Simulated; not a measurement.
# TiO (singlet): from Hartree-Fock to the top rungs at distance Ti1–O2 = 1.581 Å, def2-SVP

Aim: climb from Hartree-Fock through coupled cluster and multireference methods for TiO (singlet) at one geometry and basis, and see what each rung misses.

Computed with an electronic-structure code, Gaussian basis. Level: def2-SVP, core rule «outside noble gas», up to 10 orbitals frozen.

To be run: UHF; CCSD(T) on RHF; CCSD(T) on UHF; CISD; CCSDT(Q) on RHF; CCSDT(Q) on UHF; CCSDTQ on RHF; CASSCF and MRCISD+Q, 2 electrons in 2 orbitals; CASSCF and NEVPT2, 2 electrons in 2 orbitals.

22 further runs of the same task are left out: 20 for a known fault of the program, 2 that didn't finish. Runs told in other sessions of the task aren't counted.

## 1. The geometry

The geometry derives from a PBE0/def2-TZVP stationary point (not a proven minimum). One bond is set to the value named and the two fragments are kept rigid.

2 atoms, charge 0, spin multiplicity 1.

Atoms are counted from 1 here; the program's logs count them from 0.

Bond lengths: Ti1–O2 1.581 Å.

In the tables R marks a restricted determinant and U an unrestricted one; 'pair' is the active space of 2 electrons in 2 orbitals; energies count from the table's Hartree-Fock row.

## 2. UHF

File in.yaml:

```yaml
crystal:
  periodic: [false, false, false]
  atoms:
    - {symbol: Ti, position_ang: [0.000000, 0.000000, 0.000000]}
    - {symbol: O, position_ang: [0.000000, 0.000000, 1.581349]}
basis:
  gaussian: {orbitals: def2-SVP}
magnetization: {spin_polarized: true, initial_magnetization: 0}
hamiltonian: {xc: hf}
output: {orbitals: {seedname: orbitals}}
```

Launch:

```sh
$ dft run in.yaml --threads 1 --pin off --events-out ev --progress --plain --max-ram 2816MiB --backend cpu
```

The program printed:

```text
Functional definition: HF
  name "HF"
  cite "Fock, Z. Phys. 61, 126 (1930) doi:10.1007/BF01340294"
  parent pbe
  exchange = exact_x
  correlation = 0
478 factors; integrals over basis functions are off by at most 1.3e-3 eV
mean field evaluation 1: about -25104.1864 eV, gradient 4.7e1 eV
mean field evaluation 2: about -25104.2252 eV, gradient 4.7e1 eV
mean field evaluation 4: about -25115.8178 eV, gradient 8.8e0 eV
mean field evaluation 8: about -25116.2641 eV, gradient 6.6e-1 eV
mean field evaluation 16: about -25116.4312 eV, gradient 1.3e0 eV
mean field evaluation 32: about -25118.3757 eV, gradient 1.9e-3 eV
mean field evaluation 64: about -25104.1864 eV, gradient 4.7e1 eV
mean field evaluation 96: about -25116.2792 eV, gradient 3.7e-1 eV
mean field evaluation 128: about -25113.8624 eV, gradient 1.5e1 eV
mean field evaluation 160: about -25114.8303 eV, gradient 6.8e0 eV
mean field evaluation 192: about -25114.7910 eV, gradient 2.7e0 eV
mean field evaluation 224: about -25116.5564 eV, gradient 8.5e0 eV
mean field evaluation 256: about -25116.2912 eV, gradient 7.2e0 eV
mean field evaluation 288: about -25118.2325 eV, gradient 3.3e0 eV
mean field evaluation 320: about -25104.9214 eV, gradient 4.3e1 eV
mean field evaluation 352: about -25116.5921 eV, gradient 2.2e-2 eV
mean field -25118.37566026 eV, -923.0832796681 hartree, gradient 2.5e-5 eV, S^2 1.010075; 10 other end points of the search recorded, 0 dependent functions left out
reference -25118.37566026 eV, -923.0832796681 hartree; 15, 15 occupied and 30, 30 virtual orbitals, 478 factors
Total energy: -25118.37566026 eV, -923.0832796681 hartree
```

Run time: 2.6 s. Hardware: 1 thread of AMD EPYC 7R13, shared host.

From the report: ⟨S²⟩ of the determinant 1.010 (pure singlet: 0.00). The determinant of HF (⟨S²⟩ 1.01) is far from a pure spin state, so its energy mixes those of several spin states; that is harmless only where they are near-degenerate.

The unrestricted solution breaks the spin symmetry, so the restricted determinant is unstable here.

## 3. CCSD(T) on RHF

File in.yaml:

```yaml
crystal:
  periodic: [false, false, false]
  atoms:
    - {symbol: Ti, position_ang: [0.000000, 0.000000, 0.000000]}
    - {symbol: O, position_ang: [0.000000, 0.000000, 1.581349]}
basis:
  gaussian: {orbitals: def2-SVP}
magnetization: {spin_polarized: false}
correlation: {method: ccsd_t, electrons: outside_noble_gas}
```

Same command.

The program printed (excerpt; [...] marks lines left out):

```text
Functional definition: HF
  name "HF"
  cite "Fock, Z. Phys. 61, 126 (1930) doi:10.1007/BF01340294"
  parent pbe
[...]
478 factors; integrals over basis functions are off by at most 1.3e-3 eV
[...]
mean field -25116.27558721 eV, -923.0061034070 hartree, gradient 1.6e-6 eV, S^2 0.000000; 9 other end points of the search recorded, 0 dependent functions left out; unrestricted orbitals would lower it
[...]
determinant -25116.27558721 eV, -923.0061034070 hartree, with singles and doubles -25124.99720765 eV, -923.3266170464 hartree
determinant -25115.53394870 eV, -922.9788486942 hartree, with singles and doubles -25123.07335286 eV, -923.2559166869 hartree
determinant -25113.51484867 eV, -922.9046481368 hartree, with singles and doubles -25121.36123868 eV, -923.1929976511 hartree
unrestricted determinant -25118.37566026 eV, -923.0832796681 hartree, S^2 1.0101
10 core orbitals not correlated: weight in the atoms' cores, before any rotation towards them, 0.980 or more for the frozen orbitals, at most 0.016 for the correlated occupied ones
reference -25116.27558721 eV, -923.0061034070 hartree; 5, 5 occupied and 30, 30 virtual orbitals, 478 factors
second order -9.27268395 eV of doubles, -0.00000000 eV of singles
cycle   1  -8.72012284 eV  change    1.5e-3 eV  update   3.3e-3
[...]
cycle  10  -8.72367544 eV  change    2.1e-6 eV  update   4.6e-6
perturbative correction -0.81838585 eV, -0.0300751251 hartree
Total energy: -25125.81764850 eV, -923.3567676914 hartree
```

Wall time 3.8 s (1 thread of AMD EPYC 7R13, shared host).

From the report: correlation -9.5421 eV; T1 0.052; largest double amplitude 0.13.

## 4. CCSD(T) on UHF

Changes to in.yaml since step 3:

```diff
@@ -7,3 +7,3 @@
   gaussian: {orbitals: def2-SVP}
-magnetization: {spin_polarized: false}
+magnetization: {spin_polarized: true, initial_magnetization: 0}
 correlation: {method: ccsd_t, electrons: outside_noble_gas}
```

Same command.

The program printed (excerpt; [...] marks lines left out):

```text
Functional definition: HF
  name "HF"
  cite "Fock, Z. Phys. 61, 126 (1930) doi:10.1007/BF01340294"
  parent pbe
[...]
478 factors; integrals over basis functions are off by at most 1.3e-3 eV
[...]
mean field -25118.37566026 eV, -923.0832796681 hartree, gradient 5.1e-6 eV, S^2 1.010076; 19 other end points of the search recorded, 0 dependent functions left out
determinant -25118.37566026 eV, -923.0832796681 hartree, with singles and doubles -25125.83309147 eV, -923.3573352101 hartree
determinant -25116.59211348 eV, -923.0177355329 hartree, with singles and doubles -25124.08354668 eV, -923.2930406250 hartree
determinant -25116.27558721 eV, -923.0061034070 hartree, with singles and doubles -25124.99762301 eV, -923.3266323105 hartree
determinant -25116.26706581 eV, -923.0057902511 hartree, with singles and doubles -25123.58694867 eV, -923.2747909847 hartree
[...]
determinant -25115.17179001 eV, -922.9655396082 hartree, with singles and doubles -25122.51520351 eV, -923.2354050764 hartree
determinant -25115.12076000 eV, -922.9636642896 hartree, with singles and doubles -25120.64655093 eV, -923.1667333609 hartree
10 core orbitals not correlated: weight in the atoms' cores, before any rotation towards them, 0.973 or more for the frozen orbitals, at most 0.023 for the correlated occupied ones
reference -25118.37566026 eV, -923.0832796681 hartree; 5, 5 occupied and 30, 30 virtual orbitals, 478 factors
second order -7.85693714 eV of doubles, -0.00000000 eV of singles
cycle   1  -7.46240968 eV  change   -5.0e-3 eV  update   7.2e-3
[...]
cycle  17  -7.50259553 eV  change    1.0e-5 eV  update   4.7e-6
perturbative correction -0.62539655 eV, -0.0229828993 hartree
WARN: the results are in doubt because among natural orbitals the method converges to other amplitudes
Total energy: -25126.50365234 eV, -923.3819778676 hartree
In doubt: among natural orbitals the method converges to other amplitudes
```

It took 14 s on 1 thread of AMD EPYC 7R13, shared host.

From the report: ⟨S²⟩ of the determinant 1.010 (pure singlet: 0.00); correlation -8.1280 eV; T1 0.046; largest double amplitude 0.22. The determinant of CCSD(T) (⟨S²⟩ 1.01) is far from a pure spin state, so its energy mixes those of several spin states; high orders of coupled cluster remove much of that, low ones don't. Mind the lines of doubt at the end of the log.

## 5. CISD

File in.yaml:

```yaml
crystal:
  periodic: [false, false, false]
  atoms:
    - {symbol: Ti, position_ang: [0.000000, 0.000000, 0.000000]}
    - {symbol: O, position_ang: [0.000000, 0.000000, 1.581349]}
basis:
  gaussian: {orbitals: def2-SVP}
correlation: {active_space: {ras: {orbitals: [5, 0, 30], electrons: 10, max_holes: 2, max_particles: 2}, fixed_orbitals: true}}
```

Same command.

The program printed:

```text
Functional definition: HF
  name "HF"
  cite "Fock, Z. Phys. 61, 126 (1930) doi:10.1007/BF01340294"
  parent pbe
  exchange = exact_x
  correlation = 0
478 factors; integrals over basis functions are off by at most 1.3e-3 eV
mean field evaluation 1: about -25104.2295 eV, gradient 6.7e1 eV
mean field evaluation 2: about -25104.2336 eV, gradient 6.7e1 eV
mean field evaluation 4: about -25115.8381 eV, gradient 1.2e1 eV
mean field evaluation 8: about -25116.2772 eV, gradient 2.7e-1 eV
mean field evaluation 16: about -25112.6758 eV, gradient 3.3e1 eV
mean field evaluation 32: about -25116.2744 eV, gradient 1.3e-1 eV
mean field evaluation 64: about -25115.5330 eV, gradient 4.0e-1 eV
mean field evaluation 96: about -25115.5339 eV, gradient 2.5e-5 eV
mean field -25116.27558721 eV, -923.0061034070 hartree, gradient 1.6e-6 eV, S^2 0.000000; 8 other end points of the search recorded, 0 dependent functions left out
reference -25116.27558721 eV, -923.0061034070 hartree; 15, 15 occupied and 30, 30 virtual orbitals, 478 factors
state -25124.18222359 eV, -923.2966669347 hartree
Total energy: -25124.18222359 eV, -923.2966669347 hartree
```

Wall time 1.5 s (1 thread of AMD EPYC 7R13, shared host).

From the report: 8,237 determinants.

## 6. CCSDT(Q) on RHF

File in.yaml:

```yaml
crystal:
  periodic: [false, false, false]
  atoms:
    - {symbol: Ti, position_ang: [0.000000, 0.000000, 0.000000]}
    - {symbol: O, position_ang: [0.000000, 0.000000, 1.581349]}
basis:
  gaussian: {orbitals: def2-SVP}
magnetization: {spin_polarized: false}
correlation: {method: ccsdt_q, electrons: outside_noble_gas}
```

The command is unchanged.

The program printed (excerpt; [...] marks lines left out):

```text
Functional definition: HF
  name "HF"
  cite "Fock, Z. Phys. 61, 126 (1930) doi:10.1007/BF01340294"
  parent pbe
[...]
824 factors; integrals over basis functions are off by at most 2.4e-7 eV
[...]
mean field -25116.27569918 eV, -923.0061075218 hartree, gradient 1.8e-6 eV, S^2 0.000000; 9 other end points of the search recorded, 0 dependent functions left out; unrestricted orbitals would lower it
[...]
determinant -25116.27569918 eV, -923.0061075218 hartree, with singles and doubles -25124.99743640 eV, -923.3266254529 hartree
determinant -25115.53404033 eV, -922.9788520616 hartree, with singles and doubles -25123.07345979 eV, -923.2559206163 hartree
determinant -25113.51495808 eV, -922.9046521577 hartree, with singles and doubles -25121.36134843 eV, -923.1930016846 hartree
unrestricted determinant -25118.37576745 eV, -923.0832836073 hartree, S^2 1.0101
10 core orbitals not correlated: weight in the atoms' cores, before any rotation towards them, 0.980 or more for the frozen orbitals, at most 0.016 for the correlated occupied ones
reference -25116.27569918 eV, -923.0061075218 hartree; 5, 5 occupied and 30, 30 virtual orbitals, 824 factors
second order -9.27279375 eV of doubles, -0.00000000 eV of singles
cycle   1  -7.40217076 eV  change     1.9e0 eV  update   3.1e-1
[...]
cycle  26  -9.53853882 eV  change    5.9e-7 eV  update   3.7e-7
perturbative correction -0.07814092 eV, -0.0028716257 hartree
Total energy: -25125.89237892 eV, -923.3595139836 hartree
```

It took 7.5 s on 1 thread of AMD EPYC 7R13, shared host.

From the report: correlation -9.6167 eV; T1 0.054; largest double amplitude 0.14.

[end of part 1 of 2]
